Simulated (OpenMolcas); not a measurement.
**Ir⁶⁺ among point charges: CASSCF and CASPT2 levels and susceptibility**

How does a field of 6 point charges split the states of Ir⁶⁺, and what χT follows?

Program: OpenMolcas 26.06. Level of theory: state-averaged CASSCF and CASPT2, spin-orbit coupling by RASSI with atomic mean-field integrals. These are calculated values, not measurements, unless marked.

**1. What is computed**

| Item | Value |
| --- | --- |
| Species | Ir⁶⁺ (iridium, Z = 77, 71 electrons) |
| Basis | ANO-RCC-VDZP [7s6p4d2f], 59 functions |
| Scalar Hamiltonian | DKH2, point nucleus |
| Inactive shells | 1s 2s 2p 3s 3p 3d 4s 4p 4d 4f 5s 5p |
| Active space | 3 electrons in 5 orbitals (5d) |
| Some configurations of this space | 5d³ |
| Orbitals | optimised for each spin and parity, averaged over all roots |

Outer shells as boxes (Hund's rule):

5d3
```
5d [↑ ][↑ ][↑ ][  ][  ]
```

The ion sits among 6 point charges of -1.7 e arranged as a trigonal prism (D3h), 1.84 Å from the ion, with a polar angle of 51.1° against the regular 49.1°.

Each step is its own input file, run in one work folder so that later steps find the files of earlier ones. Labels, J, g values, rates, χT and fits are worked out afterwards by a script from the matrices that RASSI stores.

**2. Basis and integrals**

a.inp

```
&GATEWAY
Coord
1

Ir 0.0 0.0 0.0
Basis=ANO-RCC-VDZP
Group=NoSym
NoMove
AngMom=0.0 0.0 0.0
AMFI
XField
6 Angstrom 0
1.431241 0.000000 1.156352 -1.700000
-0.715621 1.239491 1.156352 -1.700000
-0.715621 -1.239491 1.156352 -1.700000
1.431241 0.000000 -1.156352 -1.700000
-0.715621 1.239491 -1.156352 -1.700000
-0.715621 -1.239491 -1.156352 -1.700000
&SEWARD
```

Started as:

```console
$ OMP_NUM_THREADS=1 MOLCAS_MEM=1689 MOLCAS_PROJECT=a pymolcas a.inp > a.log
```

The program printed:

```text
Basis set label: IR.ANO-RCC...7S6P4D2F.

      Electronic valence basis set:
      ------------------
      Associated Effective Charge  77.000000 au
      Associated Actual Charge     77.000000 au
      Nuclear Model: Point charge

      Shell  nPrim  nBasis  Cartesian Spherical Contaminant
         s      24       7        X
         p      21       6        X
         d      15       4                 X
         f      11       2                 X
                  Relativistic Douglas-Kroll-Hess integrals:
                    - DKH order of Hamiltonian: 2
                    - DKH order of Properties : 0
                  Atomic mean-field integrals
```

**3. Reference wave functions, quartets, 10 roots**

a.inp

```
&RASSCF
FileOrb=start.orb
Symmetry=1
Spin=4
nActEl=3 0 0
Inactive=34
Ras2=5
CIRoot=10 10 1
SDav=10
CIMx=300
Iter=120 100
PrWF=0.3
OrbListing=Nothing
MaxOrb=0
>>> COPY $Project.JobIph JOB001
```

start.orb holds the contracted functions of the basis, ordered by shell, or the orbitals of the step before.

The program printed, shortened:

```text
[...]
      Number of active orbitals                  5
[...]
      Spin quantum number                      1.5
[...]
      Active orbitals                            5
[...]
      Number of CSFs                            10
      Number of root(s) required                10
[...]
      Convergence after  7 iterations
[...]
      Natural orbitals and occupation numbers for root  1
      sym 1:   0.951167   0.048833   1.000000   0.048833   0.951167
      Natural orbitals and occupation numbers for root  2
      sym 1:   0.745150   0.745150   0.254850   0.254850   1.000000
      Natural orbitals and occupation numbers for root  3
      sym 1:   0.745146   0.254854   0.254854   0.745146   1.000000
::    RASSCF root number  1 Total energy: -17820.13975458
::    RASSCF root number  2 Total energy: -17820.11667762
::    RASSCF root number  3 Total energy: -17820.11667762
[...]
::    RASSCF root number  7 Total energy: -17820.08757474
::    RASSCF root number  8 Total energy: -17820.05174429
::    RASSCF root number  9 Total energy: -17820.05174421
::    RASSCF root number 10 Total energy: -17820.01715316
```

**4. CASSCF: doublets, 40 roots**

a.inp

```
&RASSCF
FileOrb=start.orb
Symmetry=1
Spin=2
nActEl=3 0 0
Inactive=34
Ras2=5
CIRoot=40 40 1
SDav=40
CIMx=300
Iter=120 100
PrWF=0.3
OrbListing=Nothing
MaxOrb=0
>>> COPY $Project.JobIph JOB002
```

The program printed, shortened:

```text
[...]
      Number of active orbitals                  5
[...]
      Spin quantum number                      0.5
[...]
      Active orbitals                            5
[...]
      Number of CSFs                            40
      Number of root(s) required                40
[...]
      Convergence after  7 iterations
[...]
      Natural orbitals and occupation numbers for root  1
      sym 1:   0.984275   0.031425   0.967848   0.985508   0.030944
      Natural orbitals and occupation numbers for root  2
      sym 1:   0.984398   0.030944   0.967841   0.985393   0.031425
      Natural orbitals and occupation numbers for root  3
      sym 1:   0.409770   0.085075   1.495450   0.923904   0.085800
::    RASSCF root number  1 Total energy: -17820.06236562
::    RASSCF root number  2 Total energy: -17820.06236562
::    RASSCF root number  3 Total energy: -17820.05420809
[...]
::    RASSCF root number 27 Total energy: -17819.99067387
::    RASSCF root number 28 Total energy: -17819.98832835
::    RASSCF root number 29 Total energy: -17819.95582457
::    RASSCF root number 30 Total energy: -17819.95547799
```

**5. RASSI: spin-orbit coupling between the states**

a.inp

```
&RASSI
NrOfJobIphs=2 10 40
1 2 3 4 5 6 7 8 9 10
1 2 3 4 5 6 7 8 9 10 11 12 13 14 15 16 17 18 19 20 21 22 23 24 25 26 27
28 29 30 31 32 33 34 35 36 37 38 39 40
IphNames
JOB001
JOB002
EJob
SpinOrbit
DIPRint=1.0
SOCoupling=1000.0
Subsets=2
Property=9
'ANGMOM' 1 'ANGMOM' 2 'ANGMOM' 3 'MLTPL  1' 1 'MLTPL  1' 2 'MLTPL  1' 3
'AMFI' 1 'AMFI' 2 'AMFI' 3
SOProperty=3
'ANGMOM' 1 'ANGMOM' 2 'ANGMOM' 3
```

Started as:

```console
$ OMP_NUM_THREADS=1 MOLCAS_MEM=1689 MOLCAS_PROJECT=a pymolcas a.inp > a.log
```

The program printed:

```text
SPIN-FREE ENERGIES:
  (Shifted by EMIN (a.u.) =     -17820.1397545813)

 SF State       Relative EMIN(au)   Rel lowest level(eV)    D:o, cm**(-1)      L_eff

     1             0.0000000000        0.0000000000              0.0000         2.9
     2             0.0230769643        0.6279561902           5064.8082         3.0
     3             0.0230769654        0.6279562194           5064.8085         3.0
     4             0.0284872268        0.7751769325           6252.2236         3.0
     5             0.0284944174        0.7753725974           6253.8018         3.0
     6             0.0521798274        1.4198854382          11452.1484         3.0
     7             0.0521798388        1.4198857483          11452.1509         3.0
    11             0.0773889580        2.1058608269          16984.9130         4.4
    12             0.0773889585        2.1058608397          16984.9131         4.4
    13             0.0855464892        2.3278385587          18775.2842         3.8
    14             0.0855464946        2.3278387066          18775.2854         3.8
     8             0.0880102921        2.3948820507          19316.0264         1.0
     9             0.0880103695        2.3948841582          19316.0434         1.0
    15             0.0914063444        2.4872933415          20061.3737         3.4
    16             0.0967641941        2.6330878606          21237.2858         4.0
    17             0.0970105153        2.6397906022          21291.3471         4.0
    18             0.1029727274        2.8020306577          22599.9014         4.0
    19             0.1029727507        2.8020312929          22599.9065         4.0
    20             0.1041321647        2.8335805541          22854.3685         2.5
    21             0.1112097151        3.0261705110          24407.7112         5.0
    22             0.1112097151        3.0261705110          24407.7112         5.0
    23             0.1173748425        3.1939321746          25760.8003         1.6
    24             0.1173748733        3.1939330142          25760.8071         1.6
    25             0.1210629603        3.2942909729          26570.2486         5.0
    26             0.1212227941        3.2986402718          26605.3280         5.0
    10             0.1226014256        3.3361547476          26907.9027         1.2
    27             0.1281725215        3.4877519885          28130.6169         3.8
    28             0.1281725571        3.4877529561          28130.6247         3.8
    29             0.1294289996        3.5219424990          28406.3820         4.7
    30             0.1294290024        3.5219425753          28406.3826         4.7
    31             0.1365795308        3.7165183665          29975.7422         4.6
    32             0.1365795318        3.7165183926          29975.7424         4.6
    33             0.1423821444        3.8744155267          31249.2687         2.9
    34             0.1479730083        4.0265506817          32476.3214         2.6
    35             0.1479730106        4.0265507459          32476.3220         2.6
    36             0.1490806382        4.0566908272          32719.4181         3.3
    37             0.1490807069        4.0566926986          32719.4332         3.3
    38             0.1514262331        4.1205177166          33234.2167         4.3
    39             0.1839300109        5.0049905690          40367.9713         3.0
    40             0.1842765938        5.0144215712          40444.0375         3.0
Eigenvalues of complex Hamiltonian:
   -----------------------------------
  (Shifted by EMIN (a.u.) =     -17820.1397545813)

 SO State       Relative EMIN(au)   Rel lowest level(eV)    D:o, cm**(-1)     J-value

     1            -0.0564982077        0.0000000000              0.0000         1.6
     2            -0.0564982077        0.0000000000              0.0000         1.6
     3            -0.0421613577        0.3901255622           3146.5749         1.0
     4            -0.0421613577        0.3901255622           3146.5749         1.0
     5            -0.0226194140        0.9218889398           7435.5357         2.2
     6            -0.0226194140        0.9218889398           7435.5357         2.2
     7            -0.0088242537        1.2972743741          10463.2235         2.5
     8            -0.0088242537        1.2972743741          10463.2235         2.5
     9            -0.0054250819        1.3897705517          11209.2554         1.4
    10            -0.0054250819        1.3897705517          11209.2554         1.4
    11             0.0122522762        1.8707959725          15088.9871         3.2
    12             0.0122522762        1.8707959725          15088.9871         3.2
    13             0.0156037109        1.9619931563          15824.5420         2.7
    14             0.0156037109        1.9619931563          15824.5420         2.7
    15             0.0180556515        2.0287138577          16362.6808         3.6
    16             0.0180556515        2.0287138577          16362.6808         3.6
    17             0.0211804762        2.1137446709          17048.5005         1.5
    18             0.0211804762        2.1137446709          17048.5005         1.5
    19             0.0283144213        2.3078692052          18614.2205         1.8
    20             0.0283144213        2.3078692052          18614.2205         1.8
    21             0.0324950717        2.4216304993          19531.7672         3.0
    22             0.0324950717        2.4216304993          19531.7672         3.0
    23             0.0370050944        2.5443544683          20521.6028         3.1
    24             0.0370050944        2.5443544683          20521.6028         3.1
    25             0.0382899246        2.5793164778          20803.5904         3.4
    26             0.0382899246        2.5793164778          20803.5904         3.4
    27             0.0412363151        2.6594918494          21450.2484         2.9
    28             0.0412363151        2.6594918494          21450.2484         2.9
    29             0.0473853412        2.8268153729          22799.8036         3.7
    30             0.0473853412        2.8268153729          22799.8036         3.7
    31             0.0495995017        2.8870657504          23285.7557         2.3
    32             0.0495995017        2.8870657504          23285.7557         2.3
    33             0.0532515297        2.9864424951          24087.2832         0.9
    34             0.0532515297        2.9864424951          24087.2832         0.9
    35             0.0763722543        3.6155894610          29161.6957         2.4
    36             0.0763722543        3.6155894610          29161.6957         2.4
    37             0.0783232809        3.6686795998          29589.8965         2.7
    38             0.0783232809        3.6686795998          29589.8965         2.7
    39             0.0793960093        3.6978700254          29825.3332         1.7
    40             0.0793960093        3.6978700254          29825.3332         1.7
    41             0.0839380958        3.8214664956          30822.2059         3.3
Weights of the five most important spin-orbit-free states for each spin-orbit state.

 SO State  Total energy (au)           Spin-free states, spin, and weights
 -------------------------------------------------------------------------------------------------------
    1        -0.056498       1 1.5  0.4197    3 1.5  0.1750    2 1.5  0.1750   15 0.5  0.0541   33 0.5  0.0304
    2        -0.056498       1 1.5  0.4197    3 1.5  0.1750    2 1.5  0.1750   15 0.5  0.0541   33 0.5  0.0304
    3        -0.042161       4 1.5  0.2512    5 1.5  0.2510    6 1.5  0.0684    7 1.5  0.0684    1 1.5  0.0679
    4        -0.042161       4 1.5  0.2512    5 1.5  0.2510    6 1.5  0.0684    7 1.5  0.0684    1 1.5  0.0679
    5        -0.022619       1 1.5  0.5341    4 1.5  0.1077    5 1.5  0.1077    3 1.5  0.0952    2 1.5  0.0952
    6        -0.022619       1 1.5  0.5341    4 1.5  0.1077    5 1.5  0.1077    3 1.5  0.0952    2 1.5  0.0952
    7        -0.008824       2 1.5  0.2633    3 1.5  0.2633    6 1.5  0.1355    7 1.5  0.1355    1 1.5  0.1028
    8        -0.008824       2 1.5  0.2633    3 1.5  0.2633    6 1.5  0.1355    7 1.5  0.1355    1 1.5  0.1028
    9        -0.005425       4 1.5  0.2982    5 1.5  0.2977    6 1.5  0.0921    7 1.5  0.0921    3 1.5  0.0750
   10        -0.005425       4 1.5  0.2982    5 1.5  0.2977    6 1.5  0.0921    7 1.5  0.0921    3 1.5  0.0750
   11         0.012252       1 1.5  0.2813    3 1.5  0.1402    2 1.5  0.1402    7 1.5  0.0740    6 1.5  0.0740
   12         0.012252       1 1.5  0.2813    3 1.5  0.1402    2 1.5  0.1402    7 1.5  0.0740    6 1.5  0.0740
```

These steps: 10 s of run time, 1 thread, shared host.

States without spin-orbit coupling:

```
state  degeneracy  E (cm-1)  free-ion L (%)
  4A2           1         0          F (94)
   4E           2      5065          F (99)
  4A1           1      6252         F (100)
  4A2           1      6254         F (100)
   4E           2     11452         F (100)
   2E           2     16985          G (58)
   2E           2     18775          G (71)
   4E           2     19316          P (99)
  2A1           1     20061          G (63)
  2A2           1     21237          G (98)
  2A1           1     21291          G (98)
   2E           2     22600          G (93)
  2A2           1     22854          P (69)
   2E           2     24408         H (100)
   2E           2     25761          P (68)
  2A1           1     26570          H (98)
  2A2           1     26605          H (98)
  4A2           1     26908          P (94)
   2E           2     28131          H (54)
   2E           2     28406          H (80)
   2E           2     29976          H (58)
  2A1           1     31249          D (64)
   2E           2     32476          D (75)
   2E           2     32719          H (30)
```

With spin-orbit coupling:

| E (cm-1) | Degeneracy | Label | 2S+1 | g |
| --- | --- | --- | --- | --- |
| 0.0 | 2 | E1/2 | 4 | 0.08 0.08 1.38 |
| 3147 | 2 | E3/2 | 4 | 0.00 0.00 1.61 |
| 7436 | 2 | E3/2 | 4 | 0.00 0.00 4.16 |
| 10463 | 2 | E1/2 | 4 | 1.05 1.52 1.52 |
| 11209 | 2 | E1/2 | 4 | 0.00 0.00 5.09 |
| 15089 | 2 | E3/2 | 4 | 0.00 0.00 3.73 |
| 15825 | 2 | E1/2 | 4 | 0.03 0.03 6.39 |
| 16363 | 2 | E1/2 | 4 | 0.89 0.89 2.06 |
| 17049 | 2 | E1/2 | 4 | 0.03 0.03 7.90 |
| 18614 | 2 | E3/2 | 2 | 0.00 0.00 10.50 |
| 19532 | 2 | E1/2 | 4 | 0.80 0.81 0.81 |
| 20522 | 2 | E1/2 | 4 | 0.84 1.21 1.21 |
| 20804 | 2 | E3/2 | 2 | 0.00 0.00 2.47 |
| 21450 | 2 | E1/2 | 2 | 0.03 0.03 7.92 |
| 22800 | 2 | E1/2 | 4 | 0.03 0.03 5.49 |
| 23286 | 2 | E3/2 | 4 | 0.00 0.00 3.72 |
| 24087 | 2 | E1/2 | 4 | 1.24 2.09 2.09 |
| 29162 | 2 | E1/2 | 2 | 0.14 0.14 7.83 |
| 29590 | 2 | E1/2 | 2 | 0.13 0.13 5.32 |
| 29825 | 2 | E3/2 | 4 | 0.00 0.00 10.29 |
| 30822 | 2 | E3/2 | 2 | 0.00 0.00 2.61 |
| 30928 | 2 | E1/2 | 2 | 1.61 2.66 2.66 |
| 31934 | 2 | E1/2 | 4 | 0.00 0.00 7.67 |
| 32438 | 2 | E1/2 | 2 | 0.67 3.92 3.92 |

The table of states holds 24 of 33 computed; the rest, higher up, is left out. Labels of spin-orbit levels are those of the rotation subgroup (D3 for D3h). Principal g values are given for doublets only; a zero marks a field direction without first-order Zeeman splitting.

Powder χT (cm³ K/mol): 0.06 at 2 K, 0.06 at 5 K, 0.06 at 10 K, 0.06 at 20 K, 0.06 at 50 K, 0.07 at 100 K, 0.07 at 150 K, 0.08 at 200 K, 0.08 at 250 K, 0.08 at 300 K.

Orbitals of the lowest block (energies include the constant potential of the surroundings):

```
shell     space  energy (hartree)  mean occupation  ⟨r²⟩ (bohr²)
   1s  inactive        -2806.3818            2.000      0.000388
   2s  inactive         -496.8378            2.000       0.00633
   2p  inactive         -433.7059            6.000       0.00529
   3s  inactive         -118.7299            2.000        0.0413
   3p  inactive          -99.8253            6.000        0.0421
   3d  inactive          -78.0062           10.000        0.0352
   4s  inactive          -26.6948            2.000         0.203
   4p  inactive          -20.3479            6.000         0.229
   4d  inactive          -12.1946           10.000         0.264
   4f  inactive           -3.1321           14.000         0.337
   5s  inactive           -4.2378            2.000          1.08
   5p  inactive           -2.4011            6.000          1.35
   5d      RAS2                              3.000          2.21
```

**6. CASPT2: IPEA 0.25, imaginary shift 0.1 (closed shells correlated: 4f 5s 5p)**

a.inp

```
>>> COPY JOB001 $Project.JobIph
&CASPT2
Multistate=10 1 2 3 4 5 6 7 8 9 10
NoMult
Frozen=23
IPEA=0.25
Imaginary=0.1
MaxIter=60
WThr=0.0 0.3 0.05
PrWF=0.5
NoMix
>>> COPY JOB002 $Project.JobIph
&CASPT2
Multistate=40 1 2 3 4 5 6 7 8 9 10 11 12 13 14 15 16 17 18 19 20 21 22
23 24 25 26 27 28 29 30 31 32 33 34 35 36 37 38 39 40
NoMult
Frozen=23
IPEA=0.25
Imaginary=0.1
MaxIter=60
WThr=0.0 0.3 0.05
PrWF=0.5
NoMix
```

Started as:

```console
$ OMP_NUM_THREADS=1 MOLCAS_MEM=1689 MOLCAS_PROJECT=a pymolcas a.inp > a.log
```

The program printed, shortened:

```text
[...]
      Active orbitals                            5
[...]
      E2 (Variational):          -0.1918583531
      Total energy:          -17820.3316129345
[...]
::    CASPT2 Root  1     Total energy: -17820.33161293
::    CASPT2 Root  2     Total energy: -17820.30900407
[...]
::    CASPT2 Root 27     Total energy: -17820.19105965
::    CASPT2 Root 28     Total energy: -17820.18497863
::    CASPT2 Root 29     Total energy: -17820.16076660
::    CASPT2 Root 30     Total energy: -17820.16042480
```

Time for this run: 10 s (1 thread, shared host).

SS-CASPT2: lowest energy less the reference's lowest, -0.1919 hartree; reference weights 0.963 to 0.970.

Spin-free states, with their symmetry labels:

```
state  degeneracy  E (cm-1)  free-ion L (%)
  4A2           1         0          F (94)
   4E           2      4962          F (99)
  4A1           1      6078         F (100)
  4A2           1      6082         F (100)
   4E           2     11768         F (100)
   2E           2     16058          G (58)
   4E           2     17659          P (99)
   2E           2     17699          G (71)
  2A1           1     18168          G (63)
  2A2           1     19897          G (98)
  2A1           1     19942          G (98)
  2A2           1     20692          P (69)
   2E           2     21281          G (93)
   2E           2     23247          P (68)
   2E           2     23659         H (100)
  4A2           1     25669          P (94)
  2A1           1     25754          H (98)
  2A2           1     25788          H (98)
   2E           2     26644          H (54)
   2E           2     27298          H (80)
   2E           2     29242          H (58)
  2A1           1     29290          D (64)
   2E           2     30270          D (75)
   2E           2     30848          H (30)
```

With spin-orbit coupling:

```csv
E (cm-1),Degeneracy,Label,2S+1,g
0,2,E1/2,4,0.14 0.14 1.37
3180,2,E3/2,4,0.00 0.00 1.55
7650,2,E3/2,4,0.00 0.00 4.25
10670,2,E1/2,4,1.17 1.46 1.46
11430,2,E1/2,4,0.00 0.00 5.07
15230,2,E3/2,4,0.00 0.00 3.73
15880,2,E1/2,4,0.03 0.03 6.37
16440,2,E1/2,4,0.22 0.22 2.07
17100,2,E1/2,4,0.03 0.03 7.83
18410,2,E3/2,2,0.00 0.00 10.43
18560,2,E1/2,4,1.55 2.81 2.81
20300,2,E1/2,4,0.03 2.64 2.64
20440,2,E3/2,2,0.00 0.00 2.65
21100,2,E1/2,2,0.02 0.02 7.83
22380,2,E3/2,4,0.00 0.00 3.50
22670,2,E1/2,4,1.19 2.06 2.06
22740,2,E1/2,2,0.02 0.02 5.41
28950,2,E1/2,2,0.18 0.18 5.36
29210,2,E1/2,2,0.18 0.18 7.86
29750,2,E3/2,4,0.00 0.00 10.34
29780,2,E1/2,2,1.67 2.49 2.49
30360,2,E3/2,2,0.00 0.00 2.67
30590,2,E1/2,4,0.00 0.00 7.64
31690,2,E1/2,2,0.66 3.86 3.86
```

Powder χT (cm³ K/mol): 0.06 at 2 K, 0.06 at 5 K, 0.06 at 10 K, 0.06 at 20 K, 0.06 at 50 K, 0.07 at 100 K, 0.07 at 150 K, 0.08 at 200 K, 0.08 at 250 K, 0.08 at 300 K.

**7. The methods side by side**

A. CASSCF
B. SS-CASPT2, IPEA 0.25, imaginary shift 0.1 (closed shells correlated: 4f 5s 5p)

```
method  ground state  first state of that spin (cm-1)  first gap with spin-orbit (cm-1)  χT at 300 K
     A           4A2                          4E 5065                            3146.6         0.08
     B           4A2                          4E 4962                            3178.9         0.08
```

(Continued in part 2 of 2.)

Run times: two timed runs behind this took 10 s of wall time each, on one thread (processor not recorded).
